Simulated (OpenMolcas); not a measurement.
# Pt³⁺ among point charges: CASSCF and CASPT2 levels and susceptibility

Aim: the splitting of the states of Pt³⁺ in the field of 4 point charges, its lowest levels with spin-orbit coupling and its magnetic susceptibility.

Method: state-averaged CASSCF and CASPT2, spin-orbit coupling by RASSI with atomic mean-field integrals. Code: OpenMolcas 26.06.

## 1. Starting point

```
Species                           : Pt³⁺ (platinum, Z = 78, 75 electrons)
Basis                             : ANO-RCC-VTZP [8s7p5d3f1g], 84 functions
Scalar Hamiltonian                : DKH2, point nucleus
Inactive shells                   : 1s 2s 2p 3s 3p 3d 4s 4p 4d 4f 5s 5p
Active space                      : 7 electrons in 5 orbitals (5d)
Some configurations of this space : 5d⁷
Orbitals                          : optimised for each spin and parity, averaged over all roots
```

Outer shells as boxes (Hund's rule):

5d7
```
5d [↑↓][↑↓][↑ ][↑ ][↑ ]
```

The ion sits among 4 point charges of -2 e arranged as a tetrahedron (Td), 2.18 Å from the ion.

The work runs as a chain of OpenMolcas steps in one folder; each step below is one input file. Labels, J, g values, rates, χT and fits are worked out afterwards by a script from the matrices that RASSI stores.

## 2. GATEWAY and SEWARD: basis and integrals

a.inp

```
&GATEWAY
Coord
1

Pt 0.0 0.0 0.0
Basis=ANO-RCC-VTZP
Group=NoSym
NoMove
AngMom=0.0 0.0 0.0
AMFI
XField
4 Angstrom 0
1.258624 1.258624 1.258624 -2.000000
1.258624 -1.258624 -1.258624 -2.000000
-1.258624 1.258624 -1.258624 -2.000000
-1.258624 -1.258624 1.258624 -2.000000
&SEWARD
```

Started as:

```bash
$ OMP_NUM_THREADS=1 MOLCAS_MEM=1689 MOLCAS_PROJECT=a pymolcas a.inp > a.log
```

Standard output:

```text
Basis set label: PT.ANO-RCC...8S7P5D3F1G.

      Electronic valence basis set:
      ------------------
      Associated Effective Charge  78.000000 au
      Associated Actual Charge     78.000000 au
      Nuclear Model: Point charge

      Shell  nPrim  nBasis  Cartesian Spherical Contaminant
         s      24       8        X
         p      21       7        X
         d      15       5                 X
         f      11       3                 X
         g       4       1                 X
                  Relativistic Douglas-Kroll-Hess integrals:
                    - DKH order of Hamiltonian: 2
                    - DKH order of Properties : 0
                  Atomic mean-field integrals
```

## 3. Reference wave functions, quartets, 10 roots

a.inp

```
&RASSCF
FileOrb=start.orb
Symmetry=1
Spin=4
nActEl=7 0 0
Inactive=34
Ras2=5
CIRoot=10 10 1
SDav=10
CIMx=300
Iter=120 100
PrWF=0.3
OrbListing=Nothing
MaxOrb=0
>>> COPY $Project.JobIph JOB001
```

start.orb holds the contracted functions of the basis, ordered by shell, or the orbitals of the step before.

Standard output, shortened:

```text
[...]
      Number of active orbitals                  5
[...]
      Spin quantum number                      1.5
[...]
      Active orbitals                            5
[...]
      Number of CSFs                            10
      Number of root(s) required                10
[...]
      Convergence after 10 iterations
[...]
      Natural orbitals and occupation numbers for root  1
      sym 1:   1.000000   1.000000   2.000000   1.000000   2.000000
      Natural orbitals and occupation numbers for root  2
      sym 1:   1.000000   1.016403   1.983597   1.983597   1.016403
      Natural orbitals and occupation numbers for root  3
      sym 1:   1.999036   1.000964   1.999036   1.000000   1.000964
::    RASSCF root number  1 Total energy: -18399.81407107
::    RASSCF root number  2 Total energy: -18399.80319706
::    RASSCF root number  3 Total energy: -18399.80319706
[...]
::    RASSCF root number  7 Total energy: -18399.79501936
::    RASSCF root number  8 Total energy: -18399.73925619
::    RASSCF root number  9 Total energy: -18399.73925619
::    RASSCF root number 10 Total energy: -18399.73925619
```

## 4. Reference wave functions, doublets, 40 roots

a.inp

```
&RASSCF
FileOrb=start.orb
Symmetry=1
Spin=2
nActEl=7 0 0
Inactive=34
Ras2=5
CIRoot=40 40 1
SDav=40
CIMx=300
Iter=120 100
PrWF=0.3
OrbListing=Nothing
MaxOrb=0
>>> COPY $Project.JobIph JOB002
```

Started as:

```bash
$ OMP_NUM_THREADS=1 MOLCAS_MEM=1689 MOLCAS_PROJECT=a pymolcas a.inp > a.log
```

Standard output, shortened:

```text
[...]
      Number of active orbitals                  5
[...]
      Spin quantum number                      0.5
[...]
      Active orbitals                            5
[...]
      Number of CSFs                            40
      Number of root(s) required                40
[...]
      Convergence after  7 iterations
[...]
      Natural orbitals and occupation numbers for root  1
      sym 1:   1.040464   1.841027   1.839768   1.155474   1.123267
      Natural orbitals and occupation numbers for root  2
      sym 1:   1.089536   1.839768   1.841027   1.057329   1.172339
      Natural orbitals and occupation numbers for root  3
      sym 1:   1.145151   1.691122   1.818835   1.131907   1.212984
::    RASSCF root number  1 Total energy: -18399.73948209
::    RASSCF root number  2 Total energy: -18399.73948209
::    RASSCF root number  3 Total energy: -18399.73833247
[...]
::    RASSCF root number 27 Total energy: -18399.69796977
::    RASSCF root number 28 Total energy: -18399.69796977
::    RASSCF root number 29 Total energy: -18399.65433735
::    RASSCF root number 30 Total energy: -18399.65260981
```

## 5. RASSI: spin-orbit coupling between the states

a.inp

```
&RASSI
NrOfJobIphs=2 10 40
1 2 3 4 5 6 7 8 9 10
1 2 3 4 5 6 7 8 9 10 11 12 13 14 15 16 17 18 19 20 21 22 23 24 25 26 27
28 29 30 31 32 33 34 35 36 37 38 39 40
IphNames
JOB001
JOB002
EJob
SpinOrbit
DIPRint=1.0
SOCoupling=1000.0
Subsets=2
Property=9
'ANGMOM' 1 'ANGMOM' 2 'ANGMOM' 3 'MLTPL  1' 1 'MLTPL  1' 2 'MLTPL  1' 3
'AMFI' 1 'AMFI' 2 'AMFI' 3
SOProperty=3
'ANGMOM' 1 'ANGMOM' 2 'ANGMOM' 3
```

Started as:

```bash
$ OMP_NUM_THREADS=1 MOLCAS_MEM=1689 MOLCAS_PROJECT=a pymolcas a.inp > a.log
```

Standard output:

```text
SPIN-FREE ENERGIES:
  (Shifted by EMIN (a.u.) =     -18399.8140710733)

 SF State       Relative EMIN(au)   Rel lowest level(eV)    D:o, cm**(-1)      L_eff

     1             0.0000000000        0.0000000000              0.0000         3.0
     2             0.0108740111        0.2958969151           2386.5696         3.0
     3             0.0108740111        0.2958969151           2386.5696         3.0
     4             0.0108740111        0.2958969151           2386.5696         3.0
     5             0.0190517133        0.5184235302           4181.3678         3.0
     6             0.0190517133        0.5184235302           4181.3678         3.0
     7             0.0190517133        0.5184235302           4181.3678         3.0
    11             0.0745889813        2.0296695791          16370.3892         4.0
    12             0.0745889813        2.0296695791          16370.3892         4.0
    10             0.0748148860        2.0358167597          16419.9695         1.0
     8             0.0748148860        2.0358167597          16419.9695         1.0
     9             0.0748148860        2.0358167597          16419.9695         1.0
    13             0.0757385997        2.0609522903          16622.7013         4.0
    14             0.0757385997        2.0609522903          16622.7013         4.0
    15             0.0757385997        2.0609522903          16622.7013         4.0
    16             0.0777958496        2.1169329108          17074.2154         4.0
    17             0.0807667348        2.1977748166          17726.2493         3.9
    18             0.0807667348        2.1977748166          17726.2493         3.9
    19             0.0807667348        2.1977748166          17726.2493         3.9
    20             0.0953633391        2.5949686528          20929.8337         3.9
    21             0.0953633391        2.5949686528          20929.8337         3.9
    22             0.0953633391        2.5949686528          20929.8337         3.9
    23             0.0971576246        2.6437936499          21323.6338         4.7
    24             0.0971576246        2.6437936499          21323.6338         4.7
    25             0.0971576246        2.6437936499          21323.6338         4.7
    26             0.1018380946        2.7711557268          22350.8783         4.3
    27             0.1018380946        2.7711557268          22350.8783         4.3
    28             0.1034364542        2.8146493084          22701.6777         3.6
    29             0.1034364542        2.8146493084          22701.6777         3.6
    30             0.1034364542        2.8146493084          22701.6777         3.6
    31             0.1053624776        2.8670590736          23124.3909         4.6
    32             0.1053624776        2.8670590736          23124.3909         4.6
    33             0.1053624776        2.8670590736          23124.3909         4.6
    34             0.1111874838        3.0255655664          24402.8320         2.7
    35             0.1111874838        3.0255655664          24402.8320         2.7
    36             0.1111874838        3.0255655664          24402.8320         2.7
    37             0.1161013052        3.1592774606          25481.2912         3.1
    38             0.1161013052        3.1592774606          25481.2912         3.1
    39             0.1597337217        4.3465759965          35057.4997         3.0
    40             0.1614612586        4.3935846704          35436.6502         3.0
Eigenvalues of complex Hamiltonian:
   -----------------------------------
  (Shifted by EMIN (a.u.) =     -18399.8140710733)

 SO State       Relative EMIN(au)   Rel lowest level(eV)    D:o, cm**(-1)     J-value

     1            -0.0389431603        0.0000000000              0.0000         3.6
     2            -0.0389431603        0.0000000000              0.0000         3.5
     3            -0.0389431603        0.0000000000              0.0000         3.7
     4            -0.0389431603        0.0000000000              0.0000         3.5
     5            -0.0330427529        0.1605582633           1294.9897         2.9
     6            -0.0330427529        0.1605582632           1294.9897         4.1
     7            -0.0330427529        0.1605582632           1294.9897         4.1
     8            -0.0330427529        0.1605582633           1294.9897         2.9
     9            -0.0308339690        0.2206623367           1779.7618         3.6
    10            -0.0308339690        0.2206623367           1779.7618         3.6
    11             0.0073133943        1.2587049738          10152.1403         2.8
    12             0.0073133943        1.2587049738          10152.1403         2.8
    13             0.0073133943        1.2587049739          10152.1403         2.5
    14             0.0073133943        1.2587049739          10152.1403         2.5
    15             0.0082777154        1.2849454864          10363.7843         2.8
    16             0.0082777154        1.2849454864          10363.7843         2.8
    17             0.0090767062        1.3066871333          10539.1425         2.7
    18             0.0090767062        1.3066871333          10539.1425         2.7
    19             0.0193941487        1.5874390479          12803.5594         1.7
    20             0.0193941487        1.5874390478          12803.5594         2.2
    21             0.0193941487        1.5874390479          12803.5594         1.7
    22             0.0193941487        1.5874390478          12803.5594         2.2
    23             0.0210877734        1.6335249236          13175.2670         2.0
    24             0.0210877734        1.6335249236          13175.2670         2.0
    25             0.0237525817        1.7060380507          13760.1249         1.6
    26             0.0237525817        1.7060380508          13760.1249         1.2
    27             0.0237525817        1.7060380508          13760.1249         1.3
    28             0.0237525817        1.7060380507          13760.1249         1.6
    29             0.0470511934        2.3400255740          18873.5791         1.2
    30             0.0470511934        2.3400255738          18873.5791         1.3
    31             0.0470511934        2.3400255740          18873.5791         1.2
    32             0.0470511934        2.3400255738          18873.5791         1.3
    33             0.0539369217        2.5273957848          20384.8217         3.6
    34             0.0539369217        2.5273957848          20384.8217         3.6
    35             0.0543155272        2.5376981661          20467.9161         2.6
    36             0.0543155272        2.5376981660          20467.9161         2.7
    37             0.0543155272        2.5376981660          20467.9161         2.6
    38             0.0543155272        2.5376981661          20467.9161         2.6
    39             0.0562531240        2.5904228600          20893.1694         3.4
    40             0.0562531240        2.5904228600          20893.1694         3.4
    41             0.0562531240        2.5904228601          20893.1694         2.9
Weights of the five most important spin-orbit-free states for each spin-orbit state.

 SO State  Total energy (au)           Spin-free states, spin, and weights
 -------------------------------------------------------------------------------------------------------
    1        -0.038943       1 1.5  0.4274    4 1.5  0.1467    3 1.5  0.1215    2 1.5  0.1101   17 0.5  0.0485
    2        -0.038943       1 1.5  0.4274    2 1.5  0.1359    3 1.5  0.1326    4 1.5  0.1098   18 0.5  0.0473
    3        -0.038943       1 1.5  0.4274    4 1.5  0.1507    2 1.5  0.1210    3 1.5  0.1066   17 0.5  0.0439
    4        -0.038943       1 1.5  0.4274    3 1.5  0.1438    2 1.5  0.1374    4 1.5  0.0971   19 0.5  0.0380
    5        -0.033043       2 1.5  0.2353    4 1.5  0.2064    5 1.5  0.1222    7 1.5  0.1208    6 1.5  0.1194
    6        -0.033043       3 1.5  0.2787    6 1.5  0.1220    7 1.5  0.1209    4 1.5  0.1206    5 1.5  0.1195
    7        -0.033043       3 1.5  0.2789    6 1.5  0.1232    7 1.5  0.1200    4 1.5  0.1192    5 1.5  0.1192
    8        -0.033043       2 1.5  0.2366    4 1.5  0.2047    5 1.5  0.1224    7 1.5  0.1215    6 1.5  0.1185
    9        -0.030834       5 1.5  0.2155    7 1.5  0.2155    6 1.5  0.2155   16 0.5  0.0775    4 1.5  0.0643
   10        -0.030834       5 1.5  0.2155    7 1.5  0.2155    6 1.5  0.2155   16 0.5  0.0775    4 1.5  0.0643
   11         0.007313       1 1.5  0.3434    6 1.5  0.1904    7 1.5  0.1713    3 1.5  0.0634    2 1.5  0.0594
   12         0.007313       1 1.5  0.3434    6 1.5  0.1962    7 1.5  0.1589    3 1.5  0.0649    5 1.5  0.0649
```

Time for these steps: 17 s (1 thread, shared host).

Spin-free states, with their symmetry labels:

```csv
state,degeneracy,E (cm-1),free-ion L (%)
4A2,1,0,F (100)
4T2,3,2387,F (100)
4T1,3,4181,F (99)
2E,2,16370,G (86)
4T1,3,16420,P (99)
2T1,3,16623,G (86)
2A1,1,17074,G (100)
2T2,3,17726,G (97)
2T1,3,20930,H (57)
2T2,3,21324,H (86)
2E,2,22351,H (70)
2T1,3,22702,H (51)
2T1,3,23124,H (81)
2T2,3,24403,D (83)
2E,2,25481,D (67)
2A2,1,35057,F (100)
2T2,3,35437,F (99)
2T1,3,35827,F (99)
2E,2,54657,D (100)
2T2,3,54930,D (99)
```

With spin-orbit coupling:

```tsv
E (cm-1)	Degeneracy	Label	2S+1	g
0.0	4	Γ8	4	
1295	4	Γ8	4	
1780	2	Γ6	4	4.56 4.56 4.56
10152	4	Γ8	4	
10364	2	Γ6	4	2.68 2.68 2.68
10539	2	Γ7	4	3.93 3.93 3.93
12804	4	Γ8	4	
13175	2	Γ7	4	2.04 2.04 2.04
13760	4	Γ8	4	
18874	4	Γ8	4	
20385	2	Γ6	2	3.84 3.84 3.84
20468	4	Γ8	4	
20893	4	Γ8	2	
21497	2	Γ7	4	2.53 2.53 2.53
22068	4	Γ8	2	
24839	2	Γ6	4	2.05 2.05 2.05
27400	4	Γ8	2	
27715	2	Γ7	2	3.82 3.82 3.82
28053	2	Γ6	2	2.95 2.95 2.95
28406	4	Γ8	2	
28767	4	Γ8	2	
28868	2	Γ7	2	2.40 2.40 2.40
29416	2	Γ6	2	2.92 2.92 2.92
32761	4	Γ8	4
```

Principal g values are given for doublets only; a zero marks a field direction without first-order Zeeman splitting.

Powder χT (cm³ K/mol): 3.97 at 2 K, 3.98 at 5 K, 3.99 at 10 K, 4.00 at 20 K, 4.04 at 50 K, 4.11 at 100 K, 4.18 at 150 K, 4.24 at 200 K, 4.31 at 250 K, 4.38 at 300 K.

[end of part 1 of 2]

Time and hardware: of two timed runs behind this, the shorter took 17 s of wall time and the longer 34 s, on one thread (processor not recorded).
